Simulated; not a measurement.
# Al3Ni2: element swaps in one structure, part 3 of 4

What happens to the structure of Al3Ni2 under Ni → Cu; Ni → Pt? Each swap replaces an element on all its sites; cell and atoms are relaxed again.

DFT r2SCAN, scalar-relativistic, plane waves, PAW.

### Step 7. Rough relaxation on the coarse mesh (Al3Pt2)

Input file input.yaml:

```yaml
crystal:
  lattice:
    - [4.1109080593, 0.0, 0.0]
    - [-2.0554540297, 3.560150812, 0.0]
    - [0.0, 0.0, 4.9879412182]
  atoms:
    - { symbol: Al, position: [0.0, 0.0, 0.0] }
    - { symbol: Al, position: [0.3333333333, 0.6666666667, 0.6484376367] }
    - { symbol: Al, position: [0.6666666667, 0.3333333333, 0.3515623633] }
    - { symbol: Pt, position: [0.3333333333, 0.6666666667, 0.1462123368] }
    - { symbol: Pt, position: [0.6666666667, 0.3333333333, 0.8537876632] }
basis:
  ecutwfc: 500
kpoints:
  mp_grid: { grid: [6, 6, 4] }
hamiltonian:
  xc: r2scan
scf:
  occupations: { method: gaussian, width: 0.1 }
output:
  forces: true
  stress: true
  eigenvalues: true
relax:
  adjacent_minimum: "off"
  f_tol: 0.05
  max_steps: 60
  cell: { stress_tol: 0.5 }
```

The run is started by

```
$ dft run input.yaml --threads 1 --pin off --max-ram 2560MiB --backend cpu --events-out ev --progress --plain --runs-dir out
```

Standard output:

```text
Warning: RAYON_NUM_THREADS=1 ignored (pool sized by the plan → 1); use --threads N
Engine: dft, x86_64-unknown-linux-gnu
Pseudopotentials: kind: paw
Pseudopotential: Al, paw, valence charge 3, recommended cutoff 500 eV (meta_gga), Al.paw
Pseudopotential: Pt, paw, valence charge 18, recommended cutoff 500 eV (meta_gga), Pt.paw
Functional definition: r2SCAN
  parameter k0 = 0.174
  parameter k1 = 0.065
  parameter a1 = 4.9479
  exchange = r2scan_x(k0 = k0, k1 = k1, a1 = a1)
  correlation = r2scan_c
Crystal: 5 atoms, lattice volume = 73.001 Å³
Basis set: ecut = 500 eV, 1861 PW (Γ), exchange–correlation on 120×120×160 points (64 copies of the dense FFT grid, shifted against one another)
Bands: 28, of which v1, the nominal top of the filled ones, is band 23 counted from 1 (22 counted from 0)
Symmetry: 12 space group operations
Space group: P-3m1 (ITA 164), of the structure as read, at distance tolerance 4.2e-5 Å
k-points: 24 of 144
Non-local potential: Al, projectors of the file, l = 0: 2, l = 1: 2, l = 2: 1
Non-local potential: Pt, projectors of the file, l = 0: 3, l = 1: 2, l = 2: 2, l = 3: 1
PAW form: soft (Blöchl's): semilocal exchange-correlation on the pseudo side does not see the compensation charge
PAW frozen core: Al, regenerated for the run's functional (the file was generated under x = pbe(κ = 0.804, μ = 0.2195149727645171), c = pbe(β = 0.06672455060314922))
PAW frozen core: Pt, regenerated for the run's functional (the file was generated under x = pbe(κ = 0.804, μ = 0.2195149727645171), c = pbe(β = 0.06672455060314922))
PAW one-centre angular grid: Al, 302 points (default); XC on 160 Gauss nodes
PAW one-centre angular grid: Pt, 590 points (default); XC on 160 Gauss nodes
Initial density: superposition of atomic densities (neutral atoms: chi_scale 0, normalization atom), corrected by the library's trained network
Initial wavefunctions: pseudopotential atomic-orbital guess
Functional: x = r2scan, c = r2scan; τ floored in thin density (d = 2e-4 eV/Å³)
SCF iter   1: F=—  HF=-26699.616938 eV  |F-HF|=—  |Δ(HF+E_count)|=         —  Δρ=1.35e-2  dr2=2.13e-1  dr2_τ=1.13e-1  ethr=1.77e-3  ⟨swp⟩=6.9  Hψ=3233  notcnv=0
preconditioner: auto → Kerker (q_TF=auto, 2.517 Å⁻¹)  [metal: Δε(μ)=0.073 eV  Ē_g=9.428 eV  σ=0.100 eV  W_gap=0.36  n_scr=20 (ndim 8)  ℏωp=23.4 eV  f_vac=0.002  D(μ)=1.22/eV (n_scr^D=2)]
SCF iter   2: F=—  HF=-26699.646369 eV  |F-HF|=—  |Δ(HF+E_count)|=   2.94e-2  Δρ=4.64e-3  dr2=2.39e-2  dr2_τ=5.24e-3  ethr=4.74e-4  ⟨swp⟩=2.6  Hψ=1259  notcnv=0  defer=23
SCF iter   3: F=—  HF=-26699.644969 eV  |F-HF|=—  |Δ(HF+E_count)|=   1.40e-3  Δρ=2.30e-3  dr2=4.11e-3  dr2_τ=1.02e-4  ethr=5.31e-5  ⟨swp⟩=2.6  Hψ=993  notcnv=0  defer=23
SCF iter   4: F=—  HF=-26699.644372 eV  |F-HF|=—  |Δ(HF+E_count)|=   5.97e-4  Δρ=4.47e-4  dr2=2.41e-4  dr2_τ=1.56e-5  ethr=9.12e-6  ⟨swp⟩=2.4  Hψ=1131  notcnv=0  defer=23
SCF iter   5: F=—  HF=-26699.644369 eV  |F-HF|=—  |Δ(HF+E_count)|=   3.87e-6  Δρ=1.05e-4  dr2=1.04e-5  dr2_τ=2.29e-6  ethr=5.35e-7  ⟨swp⟩=2.0  Hψ=941  notcnv=0  defer=23
SCF iter   6: F=—  HF=-26699.644376 eV  |F-HF|=—  |Δ(HF+E_count)|=   7.35e-6  Δρ=4.06e-5  dr2=2.57e-6  dr2_τ=3.42e-8  ethr=2.32e-8  ⟨swp⟩=2.1  Hψ=933  notcnv=0  defer=23
SCF iter   7: F=—  HF=-26699.644376 eV  |F-HF|=—  |Δ(HF+E_count)|=   2.12e-8  Δρ=1.19e-5  dr2=1.97e-7  dr2_τ=6.71e-9  ethr=5.72e-9  ⟨swp⟩=2.1  Hψ=973  notcnv=0  defer=23
SCF iter   8: F=-26699.644376 eV  HF=-26699.644376 eV  |F-HF|=4.51e-10  |Δ(HF+E_count)|=   1.94e-8  Δρ=2.48e-6  dr2=3.27e-9  dr2_τ=2.59e-10  ethr=2.22e-10  ⟨swp⟩=9.5  Hψ=2872  notcnv=0
SCF 1 converged in 8 iterations: F = -26699.644376 eV  dr2 = 3.27e-9
relax step   1: F+E_penalty+E_count = -26699.64437585 eV  Δ(F+E_penalty+E_count) = +0.000e0 eV  max|allowed force component| = 2.339e0 eV/Å  Δτ_max = 0.0000 Å  P = +20.088 GPa  Ω = 73.001 Å³  (8 SCF iters, dr2 threshold 1.00e-7 eV, accepted)
Crystal: 5 atoms, lattice volume = 81.683 Å³
Basis set: ecut = 500 eV, 2089 PW (Γ), exchange–correlation on 120×120×160 points (64 copies of the dense FFT grid, shifted against one another)
Initial density: handed on by an earlier stage of this run
Initial wavefunctions: those handed on with the density
iter 1 solved again at ethr=4.14e-4 eV; its pass at ethr=3.10e-3 eV (dr2=1.86e-1 eV) is discarded
SCF iter   1: F=—  HF=-26698.145794 eV  |F-HF|=—  |Δ(HF+E_count)|=         —  Δρ=1.46e-2  dr2=1.88e-1  dr2_τ=6.01e0  ethr=4.14e-4  ⟨swp⟩=1.0  Hψ=4014  notcnv=0
preconditioner: auto → Resta (q_TF=auto, 2.470 Å⁻¹)  ε∞=8.0  [insulator: Δε(μ)=0.132 eV  Ē_g=8.343 eV  σ=0.100 eV  W_gap=0.61  n_scr=22 (ndim 8)  ℏωp=22.1 eV  f_vac=0.010  D(μ)=1.07/eV (n_scr^D=2)  ε∞_Penn≈8.0]
SCF iter   2: F=—  HF=-26700.193019 eV  |F-HF|=—  |Δ(HF+E_count)|=    2.05e0  Δρ=9.50e-3  dr2=5.16e-2  dr2_τ=1.09e-2  ethr=4.14e-4  ⟨swp⟩=2.0  Hψ=1345  notcnv=0
preconditioner: auto → Kerker (q_TF=auto, 2.470 Å⁻¹)  [metal: Δε(μ)=0.076 eV  Ē_g=8.371 eV  σ=0.100 eV  W_gap=0.37  n_scr=22 (ndim 8)  ℏωp=22.1 eV  f_vac=0.009  D(μ)=1.39/eV (n_scr^D=8)]
SCF iter   3: F=—  HF=-26700.187282 eV  |F-HF|=—  |Δ(HF+E_count)|=   5.74e-3  Δρ=5.63e-3  dr2=1.91e-2  dr2_τ=1.93e-3  ethr=1.15e-4  ⟨swp⟩=1.0  Hψ=864  notcnv=0  defer=1
SCF iter   4: F=—  HF=-26700.187816 eV  |F-HF|=—  |Δ(HF+E_count)|=   5.34e-4  Δρ=7.25e-4  dr2=8.76e-4  dr2_τ=3.97e-5  ethr=4.26e-5  ⟨swp⟩=2.0  Hψ=989  notcnv=0  defer=1
SCF iter   5: F=—  HF=-26700.187778 eV  |F-HF|=—  |Δ(HF+E_count)|=   3.77e-5  Δρ=3.26e-4  dr2=1.98e-4  dr2_τ=1.26e-5  ethr=1.95e-6  ⟨swp⟩=2.5  Hψ=970  notcnv=0  defer=1
SCF iter   6: F=—  HF=-26700.187772 eV  |F-HF|=—  |Δ(HF+E_count)|=   6.43e-6  Δρ=1.41e-4  dr2=3.31e-5  dr2_τ=3.75e-7  ethr=4.41e-7  ⟨swp⟩=2.4  Hψ=969  notcnv=0  defer=1
SCF iter   7: F=—  HF=-26700.187768 eV  |F-HF|=—  |Δ(HF+E_count)|=   4.07e-6  Δρ=3.82e-5  dr2=1.85e-6  dr2_τ=1.37e-7  ethr=7.36e-8  ⟨swp⟩=2.1  Hψ=974  notcnv=0  defer=1
SCF iter   8: F=-26700.187768 eV  HF=-26700.187768 eV  |F-HF|=6.55e-11  |Δ(HF+E_count)|=   1.29e-7  Δρ=1.07e-5  dr2=9.36e-8  dr2_τ=9.47e-9  ethr=1.11e-9  ⟨swp⟩=9.0  Hψ=3129  notcnv=0
SCF 2 converged in 8 iterations: F = -26700.187768 eV  dr2 = 9.36e-8
relax step   2: F+E_penalty+E_count = -26700.18776802 eV  Δ(F+E_penalty+E_count) = -5.434e-1 eV  max|allowed force component| = 3.125e-1 eV/Å  Δτ_max = 0.1070 Å  P = -3.427 GPa  Ω = 81.683 Å³  energy of the carried Pulay correction = -2.030e-3 eV  (8 SCF iters, dr2 threshold 5.00e-7 eV, accepted)
Crystal: 5 atoms, lattice volume = 80.329 Å³
Basis set: ecut = 500 eV, 2029 PW (Γ), exchange–correlation on 120×120×160 points (64 copies of the dense FFT grid, shifted against one another)
iter 1 solved again at ethr=1.84e-5 eV; its pass at ethr=3.10e-3 eV (dr2=8.26e-3 eV) is discarded
SCF iter   1: F=—  HF=-26700.181210 eV  |F-HF|=—  |Δ(HF+E_count)|=         —  Δρ=2.58e-3  dr2=7.41e-3  dr2_τ=8.63e-2  ethr=1.84e-5  ⟨swp⟩=1.2  Hψ=3404  notcnv=0
preconditioner: auto → Resta (q_TF=auto, 2.477 Å⁻¹)  ε∞=7.9  [insulator: Δε(μ)=0.103 eV  Ē_g=8.476 eV  σ=0.100 eV  W_gap=0.50  n_scr=22 (ndim 8)  ℏωp=22.3 eV  f_vac=0.004  D(μ)=1.60/eV (n_scr^D=8)  ε∞_Penn≈7.9]
SCF iter   2: F=—  HF=-26700.222291 eV  |F-HF|=—  |Δ(HF+E_count)|=   4.11e-2  Δρ=1.31e-3  dr2=1.05e-3  dr2_τ=2.85e-4  ethr=1.65e-5  ⟨swp⟩=2.0  Hψ=1145  notcnv=0
preconditioner: auto → Kerker (q_TF=auto, 2.477 Å⁻¹)  [metal: Δε(μ)=0.098 eV  Ē_g=8.483 eV  σ=0.100 eV  W_gap=0.47  n_scr=22 (ndim 8)  ℏωp=22.3 eV  f_vac=0.004  D(μ)=1.58/eV (n_scr^D=8)]
SCF iter   3: F=—  HF=-26700.222271 eV  |F-HF|=—  |Δ(HF+E_count)|=   1.95e-5  Δρ=6.49e-4  dr2=2.70e-4  dr2_τ=2.87e-5  ethr=2.34e-6  ⟨swp⟩=1.2  Hψ=731  notcnv=0
SCF iter   4: F=—  HF=-26700.222281 eV  |F-HF|=—  |Δ(HF+E_count)|=   9.72e-6  Δρ=9.93e-5  dr2=1.72e-5  dr2_τ=1.80e-7  ethr=6.00e-7  ⟨swp⟩=2.1  Hψ=1000  notcnv=0
SCF iter   5: F=—  HF=-26700.222282 eV  |F-HF|=—  |Δ(HF+E_count)|=   7.81e-7  Δρ=3.38e-5  dr2=1.95e-6  dr2_τ=1.32e-7  ethr=3.81e-8  ⟨swp⟩=2.1  Hψ=967  notcnv=0
SCF iter   6: F=-26700.222281 eV  HF=-26700.222281 eV  |F-HF|=3.37e-8  |Δ(HF+E_count)|=   1.60e-7  Δρ=1.08e-5  dr2=2.23e-7  dr2_τ=1.63e-8  ethr=1.11e-9  ⟨swp⟩=5.9  Hψ=2803  notcnv=0
SCF 3 converged in 6 iterations: F = -26700.222281 eV  dr2 = 2.23e-7
relax step   3: F+E_penalty+E_count = -26700.22228142 eV  Δ(F+E_penalty+E_count) = -3.451e-2 eV  max|allowed force component| = 1.749e-1 eV/Å  Δτ_max = 0.0203 Å  P = -1.031 GPa  Ω = 80.329 Å³  energy of the carried Pulay correction = -1.729e-3 eV  (6 SCF iters, dr2 threshold 5.00e-7 eV, accepted)
Crystal: 5 atoms, lattice volume = 79.524 Å³
iter 1 solved again at ethr=1.23e-5 eV; its pass at ethr=3.10e-3 eV (dr2=5.52e-3 eV) is discarded
SCF iter   1: F=—  HF=-26700.207322 eV  |F-HF|=—  |Δ(HF+E_count)|=         —  Δρ=1.86e-3  dr2=4.99e-3  dr2_τ=5.49e-2  ethr=1.23e-5  ⟨swp⟩=2.0  Hψ=3392  notcnv=0
preconditioner: auto → Kerker (q_TF=auto, 2.481 Å⁻¹)  [metal: Δε(μ)=0.072 eV  Ē_g=8.543 eV  σ=0.100 eV  W_gap=0.38  n_scr=22 (ndim 8)  ℏωp=22.4 eV  f_vac=0.003  D(μ)=1.78/eV (n_scr^D=8)]
SCF iter   2: F=—  HF=-26700.228367 eV  |F-HF|=—  |Δ(HF+E_count)|=   2.10e-2  Δρ=9.98e-4  dr2=9.46e-4  dr2_τ=9.79e-5  ethr=1.11e-5  ⟨swp⟩=2.0  Hψ=1051  notcnv=0
SCF iter   3: F=—  HF=-26700.228324 eV  |F-HF|=—  |Δ(HF+E_count)|=   4.26e-5  Δρ=3.41e-4  dr2=1.70e-4  dr2_τ=9.30e-6  ethr=2.10e-6  ⟨swp⟩=1.6  Hψ=808  notcnv=0
SCF iter   4: F=—  HF=-26700.228309 eV  |F-HF|=—  |Δ(HF+E_count)|=   1.56e-5  Δρ=7.90e-5  dr2=7.61e-6  dr2_τ=6.48e-7  ethr=3.79e-7  ⟨swp⟩=2.0  Hψ=954  notcnv=0
SCF iter   5: F=—  HF=-26700.228308 eV  |F-HF|=—  |Δ(HF+E_count)|=   8.18e-7  Δρ=1.90e-5  dr2=5.36e-7  dr2_τ=2.81e-8  ethr=1.69e-8  ⟨swp⟩=2.2  Hψ=969  notcnv=0
SCF iter   6: F=-26700.228308 eV  HF=-26700.228308 eV  |F-HF|=8.02e-9  |Δ(HF+E_count)|=   3.01e-8  Δρ=6.92e-6  dr2=7.10e-8  dr2_τ=1.60e-9  ethr=1.11e-9  ⟨swp⟩=5.6  Hψ=2857  notcnv=0
SCF 4 converged in 6 iterations: F = -26700.228308 eV  dr2 = 7.10e-8
relax step   4: F+E_penalty+E_count = -26700.22830796 eV  Δ(F+E_penalty+E_count) = -6.027e-3 eV  max|allowed force component| = 8.195e-2 eV/Å  Δτ_max = 0.0109 Å  P = +0.512 GPa  Ω = 79.524 Å³  energy of the carried Pulay correction = -1.547e-3 eV  (6 SCF iters, dr2 threshold 5.00e-7 eV, accepted)
Crystal: 5 atoms, lattice volume = 79.852 Å³
Basis set: ecut = 500 eV, 2041 PW (Γ), exchange–correlation on 120×120×160 points (64 copies of the dense FFT grid, shifted against one another)
iter 1 solved again at ethr=7.95e-7 eV; its pass at ethr=3.10e-3 eV (dr2=3.58e-4 eV) is discarded
SCF iter   1: F=—  HF=-26700.220099 eV  |F-HF|=—  |Δ(HF+E_count)|=         —  Δρ=7.70e-4  dr2=4.06e-4  dr2_τ=2.37e-2  ethr=7.95e-7  ⟨swp⟩=3.0  Hψ=3567  notcnv=0
preconditioner: auto → Kerker (q_TF=auto, 2.480 Å⁻¹)  [metal: Δε(μ)=0.058 eV  Ē_g=8.517 eV  σ=0.100 eV  W_gap=0.31  n_scr=22 (ndim 8)  ℏωp=22.4 eV  f_vac=0.004  D(μ)=1.78/eV (n_scr^D=8)]
SCF iter   2: F=—  HF=-26700.229019 eV  |F-HF|=—  |Δ(HF+E_count)|=   8.92e-3  Δρ=5.92e-4  dr2=1.85e-4  dr2_τ=1.55e-5  ethr=7.95e-7  ⟨swp⟩=2.0  Hψ=1210  notcnv=0
SCF iter   3: F=—  HF=-26700.229003 eV  |F-HF|=—  |Δ(HF+E_count)|=   1.61e-5  Δρ=1.32e-4  dr2=2.06e-5  dr2_τ=3.82e-6  ethr=4.12e-7  ⟨swp⟩=2.2  Hψ=1084  notcnv=0
SCF iter   4: F=—  HF=-26700.229002 eV  |F-HF|=—  |Δ(HF+E_count)|=   1.49e-6  Δρ=4.54e-5  dr2=2.88e-6  dr2_τ=4.72e-8  ethr=4.57e-8  ⟨swp⟩=2.6  Hψ=1074  notcnv=0
SCF iter   5: F=-26700.229001 eV  HF=-26700.229001 eV  |F-HF|=6.52e-9  |Δ(HF+E_count)|=   4.91e-7  Δρ=6.44e-6  dr2=3.50e-8  dr2_τ=1.15e-8  ethr=1.11e-9  ⟨swp⟩=3.3  Hψ=2766  notcnv=0
SCF 5 converged in 5 iterations: F = -26700.229001 eV  dr2 = 3.50e-8
relax step   5: F+E_penalty+E_count = -26700.22900142 eV  Δ(F+E_penalty+E_count) = -6.935e-4 eV  max|allowed force component| = 4.955e-2 eV/Å  Δτ_max = 0.0072 Å  P = -0.277 GPa  Ω = 79.852 Å³  energy of the carried Pulay correction = -1.621e-3 eV  (5 SCF iters, dr2 threshold 5.00e-7 eV, accepted)
Crystal: 5 atoms, lattice volume = 79.736 Å³
iter 1 solved again at ethr=1.46e-7 eV; its pass at ethr=3.10e-3 eV (dr2=6.58e-5 eV) is discarded
SCF iter   1: F=—  HF=-26700.228651 eV  |F-HF|=—  |Δ(HF+E_count)|=         —  Δρ=2.52e-4  dr2=7.30e-5  dr2_τ=1.93e-3  ethr=1.46e-7  ⟨swp⟩=3.0  Hψ=3615  notcnv=0
preconditioner: auto → Kerker (q_TF=auto, 2.480 Å⁻¹)  [metal: Δε(μ)=0.066 eV  Ē_g=8.529 eV  σ=0.100 eV  W_gap=0.35  n_scr=22 (ndim 8)  ℏωp=22.4 eV  f_vac=0.004  D(μ)=1.77/eV (n_scr^D=8)]
SCF iter   2: F=—  HF=-26700.229394 eV  |F-HF|=—  |Δ(HF+E_count)|=   7.44e-4  Δρ=1.75e-4  dr2=2.94e-5  dr2_τ=1.31e-6  ethr=1.46e-7  ⟨swp⟩=2.0  Hψ=1207  notcnv=0
SCF iter   3: F=—  HF=-26700.229390 eV  |F-HF|=—  |Δ(HF+E_count)|=   4.25e-6  Δρ=4.17e-5  dr2=3.46e-6  dr2_τ=4.48e-7  ethr=6.54e-8  ⟨swp⟩=2.3  Hψ=927  notcnv=0
SCF iter   4: F=-26700.229389 eV  HF=-26700.229390 eV  |F-HF|=8.94e-8  |Δ(HF+E_count)|=   5.68e-7  Δρ=2.05e-5  dr2=3.06e-7  dr2_τ=1.19e-8  ethr=1.11e-9  ⟨swp⟩=3.6  Hψ=2911  notcnv=0
SCF 6 converged in 4 iterations: F = -26700.229389 eV  dr2 = 3.06e-7
relax step   6: F+E_penalty+E_count = -26700.22938944 eV  Δ(F+E_penalty+E_count) = -3.880e-4 eV  max|allowed force component| = 1.430e-2 eV/Å  Δτ_max = 0.0018 Å  P = -0.000 GPa  Ω = 79.736 Å³  energy of the carried Pulay correction = -1.595e-3 eV  (4 SCF iters, dr2 threshold 5.00e-7 eV, accepted)
Basis set: ecut = 500 eV, 2041 PW (Γ), exchange–correlation on 128×128×160 points (64 copies of the dense FFT grid, shifted against one another)
Initial wavefunctions: pseudopotential atomic-orbital guess (no wavefunctions were taken with the density)
iter 1 solved again at ethr=1.29e-7 eV; its pass at ethr=3.10e-3 eV (dr2=5.81e-5 eV) is discarded
SCF iter   1: F=—  HF=-26700.230498 eV  |F-HF|=—  |Δ(HF+E_count)|=         —  Δρ=4.22e-4  dr2=6.68e-6  dr2_τ=4.17e-5  ethr=1.29e-7  ⟨swp⟩=3.4  Hψ=4985  notcnv=0
SCF iter   2: F=—  HF=-26700.231064 eV  |F-HF|=—  |Δ(HF+E_count)|=   5.66e-4  Δρ=2.14e-4  dr2=1.80e-6  dr2_τ=1.35e-5  ethr=1.48e-8  ⟨swp⟩=2.0  Hψ=1013  notcnv=0
SCF iter   3: F=—  HF=-26700.231265 eV  |F-HF|=—  |Δ(HF+E_count)|=   2.00e-4  Δρ=1.84e-5  dr2=6.64e-8  dr2_τ=1.18e-7  ethr=3.99e-9  ⟨swp⟩=2.0  Hψ=1017  notcnv=0
SCF iter   4: F=—  HF=-26700.231266 eV  |F-HF|=—  |Δ(HF+E_count)|=   1.11e-6  Δρ=3.79e-6  dr2=1.23e-8  dr2_τ=1.00e-9  ethr=1.48e-10  ⟨swp⟩=2.2  Hψ=1093  notcnv=0
SCF iter   5: F=-26700.231266 eV  HF=-26700.231266 eV  |F-HF|=3.64e-11  |Δ(HF+E_count)|=   1.45e-8  Δρ=7.06e-7  dr2=4.33e-10  dr2_τ=6.04e-11  ethr=1.11e-11  ⟨swp⟩=6.2  Hψ=2689  notcnv=0
SCF 7 converged in 5 iterations: F = -26700.231266 eV  dr2 = 4.33e-10
relax step   7: F+E_penalty+E_count = -26700.23126579 eV  Δ(F+E_penalty+E_count) = -1.876e-3 eV  max|allowed force component| = 1.450e-2 eV/Å  Δτ_max = 0.0000 Å  P = +0.010 GPa  Ω = 79.736 Å³  stress off target by 7.91e-2 GPa  SCF on the basis re-selected at this cell (its energy is not comparable with the rows above)  (5 SCF iters)
basis re-selected at this cell: Δ(F+E_penalty+E_count) = -1.876e-3 eV, ΔP = +0.010 GPa vs the last step (what re-selecting the basis moved, of the pressure what is left beyond the Pulay correction that the steps carried, after the strain that the cell walked since its last selection, with what the two solves' SCF thresholds leave and, on support functions, any second-order correction that the steps lacked; it is no measure of the basis error at this ecutwfc). The dense FFT grid was sized anew with the basis: this SCF ran on 32×32×40 points, the steps before it on 30×30×40, so part of this shift can come from that change (see relax.cell in the input reference). This SCF's stress stands 7.91e-2 GPa from its target on what of the cell is left free (relax.cell.stress_tol is 5.00e-1 GPa) and its largest allowed force component is 1.45e-2 eV/Å (relax.f_tol is 5.00e-2 eV/Å): within both
SCF converged after 5 iterations
Free energy (F): -26700.231266 eV
Harris-Foulkes:  -26700.231266 eV  (|F-HF|=3.64e-11)
Internal energy: -26700.222406 eV  (E = F + TS)
E sigma→0 (E₀):  -26700.226836 eV
Entropy (-TS):   -0.008860 eV (-1.772 meV/atom)
Fermi energy:    13.881970 eV
--- Per-component energies (eV) ---
  E_band       = -586.132103
  E_kinetic    = 1353.338357
  E_local      = -5258.428083  (includes V_loc(G=0)·N_el)
  E_nonlocal   = 426.427355
  E_hartree    = 2114.453251
  E_xc         = -616.250496
  E_vxc        = -779.137556  (∫ρ·V_xc dr)
  E_paw        = -20378.555143  (= ΣΔE_a)
  E_vpaw       = -606.043428  (= ΣTr[D̂ρ^β])
  E_aug_tail   = 0.000281  (compensation charges beyond the density's cutoff)
  E_vtau       = 48.805203  (kinetic-family band-sum trace: ∫τ·v_τ [+ j·A + Jᵃ·Aᵃ] dr)
  E_ewald      = -4340.564616
  E_core_change = -0.643313  (= ΣΔE_core)
  E_smearing   = -0.008860  (= −TS)
  E_closure    = 0.000000  (closes the sum)
  Σ components = -26700.231266   (vs F -26700.231266, Δ=0.00e0)
--- Forces (eV/Å), atoms counted from 1 ---
  atom   1  Al     0.00000000     0.00000000     0.00000000
  atom   2  Al    -0.00000000    -0.00000000     0.01450194
  atom   3  Al     0.00000000     0.00000000    -0.01450194
  atom   4  Pt     0.00000000     0.00000000    -0.00357264
  atom   5  Pt    -0.00000000    -0.00000000     0.00357264
  max |Σ_I F_I| component: 9.25e-18 eV/Å
--- Stress (GPa, compression-positive) ---
       -0.024039      -0.000000       0.000000
       -0.000000      -0.024039       0.000000
        0.000000       0.000000       0.079148
  P = ⅓ Tr σ = 0.0104 GPa (0.104 kbar)
--- Band table (eV; the first three rows and the last of 24) ---
  k-point 0: bands = ["-87.5327", "-87.5260", "-41.2079", "-41.1716", "-41.1716", "-41.1553", "-41.1196", "-41.1196", "2.1141", "6.2613", "7.5553", "7.5553", "7.6350", "8.2779", "8.2779", "9.4590", "9.4590", "10.7158", "10.7158", "10.8368", "11.5063", "15.1721", "15.1721", "17.2733", "17.8999", "17.8999", "18.3328", "19.7269"]
  k-point 1: bands = ["-87.5327", "-87.5260", "-41.2074", "-41.1715", "-41.1715", "-41.1562", "-41.1197", "-41.1197", "2.4720", "5.5867", "7.4173", "7.4543", "7.4543", "8.2171", "8.2171", "9.7098", "9.7098", "10.0327", "10.7024", "10.7024", "13.9398", "15.5031", "15.5031", "16.8777", "17.6028", "17.6028", "18.0348", "19.2948"]
  k-point 2: bands = ["-87.5327", "-87.5260", "-41.2069", "-41.1714", "-41.1714", "-41.1570", "-41.1198", "-41.1198", "3.0832", "4.5854", "7.3722", "7.3722", "7.4211", "8.1443", "8.1443", "9.8454", "10.0834", "10.0834", "10.5451", "10.5451", "16.2841", "16.2841", "16.3894", "16.7953", "16.7953", "16.8618", "17.2323", "18.9842"]
  k-point 23: bands = ["-87.5294", "-87.5294", "-41.2034", "-41.2034", "-41.1820", "-41.1253", "-41.1253", "-41.1121", "6.3554", "6.5800", "6.5800", "7.0636", "7.0636", "8.0890", "8.8158", "8.8728", "8.8728", "9.7571", "10.6071", "10.6071", "11.1283", "11.1283", "11.2018", "14.0953", "19.0554", "20.3113", "20.3113", "21.4574"]
--- Relaxed structure (6 steps of the walk, 6 accepted, 1 SCFs on fresh bases) ---
  F+E_penalty+E_count = -26700.23126579 eV   max|allowed force component| = 1.450e-2 eV/Å   (the final SCF, on the basis selected at the relaxed cell)
  cell:  # Å, volume = 79.7355 Å³
    - [4.217865259242437, 2.961864831718441e-11, -9.471943344341421e-34]
    - [-2.1089326296468687, 3.652778464228978, 2.2352212131288844e-32]
    - [-1.593656544617452e-32, 4.59666718114513e-32, 5.175304300263685]
  atoms:
    - { symbol: Al, position: [-9.603570968604366e-35, 5.01297606775335e-34, 1.1129070853663746e-18] }
    - { symbol: Al, position: [0.33333333333333326, 0.6666666666666666, 0.6471203162616722] }
    - { symbol: Al, position: [0.6666666666666665, 0.3333333333333333, 0.35287968373832784] }
    - { symbol: Pt, position: [0.33333333333333326, 0.6666666666666666, 0.166028802377717] }
    - { symbol: Pt, position: [0.6666666666666665, 0.3333333333333333, 0.8339711976222832] }
```

It took 63 s on 1 thread of Intel Xeon Platinum 8259CL at 2.50GHz (Skylake/Cascade Lake), shared host; peak memory 0.59 GiB.

The steps of the relaxation:

```csv
step,energy from step 1 (eV/cell),largest force component (eV/Å),pressure (GPa),volume (Å³)
1,0.0000,2.3387,20.09,73.00
2,-0.5434,0.3125,-3.43,81.68
3,-0.5779,0.1749,-1.03,80.33
4,-0.5839,0.0819,0.51,79.52
5,-0.5846,0.0496,-0.28,79.85
6,-0.5850,0.0143,0.00,79.74
7,-0.5869,0.0145,0.01,79.74
```

Step 1 is the start. Step 7 repeats the geometry before it on a plane-wave basis chosen anew for that cell, so its energy need not be comparable with the rows above.

|  | before | after | change |
| --- | --- | --- | --- |
| a (Å) | 4.111 | 4.218 | +2.6 % |
| b (Å) | 4.111 | 4.218 | +2.6 % |
| c (Å) | 4.988 | 5.175 | +3.8 % |
| volume (Å³/atom) | 14.60 | 15.95 | +9.2 % |
| shortest distance (Å) | 2.483 | 2.490 | +0.3 % |
| space group (0.01 Å) | P-3m1 | P-3m1 | same |

Forces and stress were held to the start's 12 operations: a distortion of lower symmetry was not tested.

(Continued in part 4 of 4.)
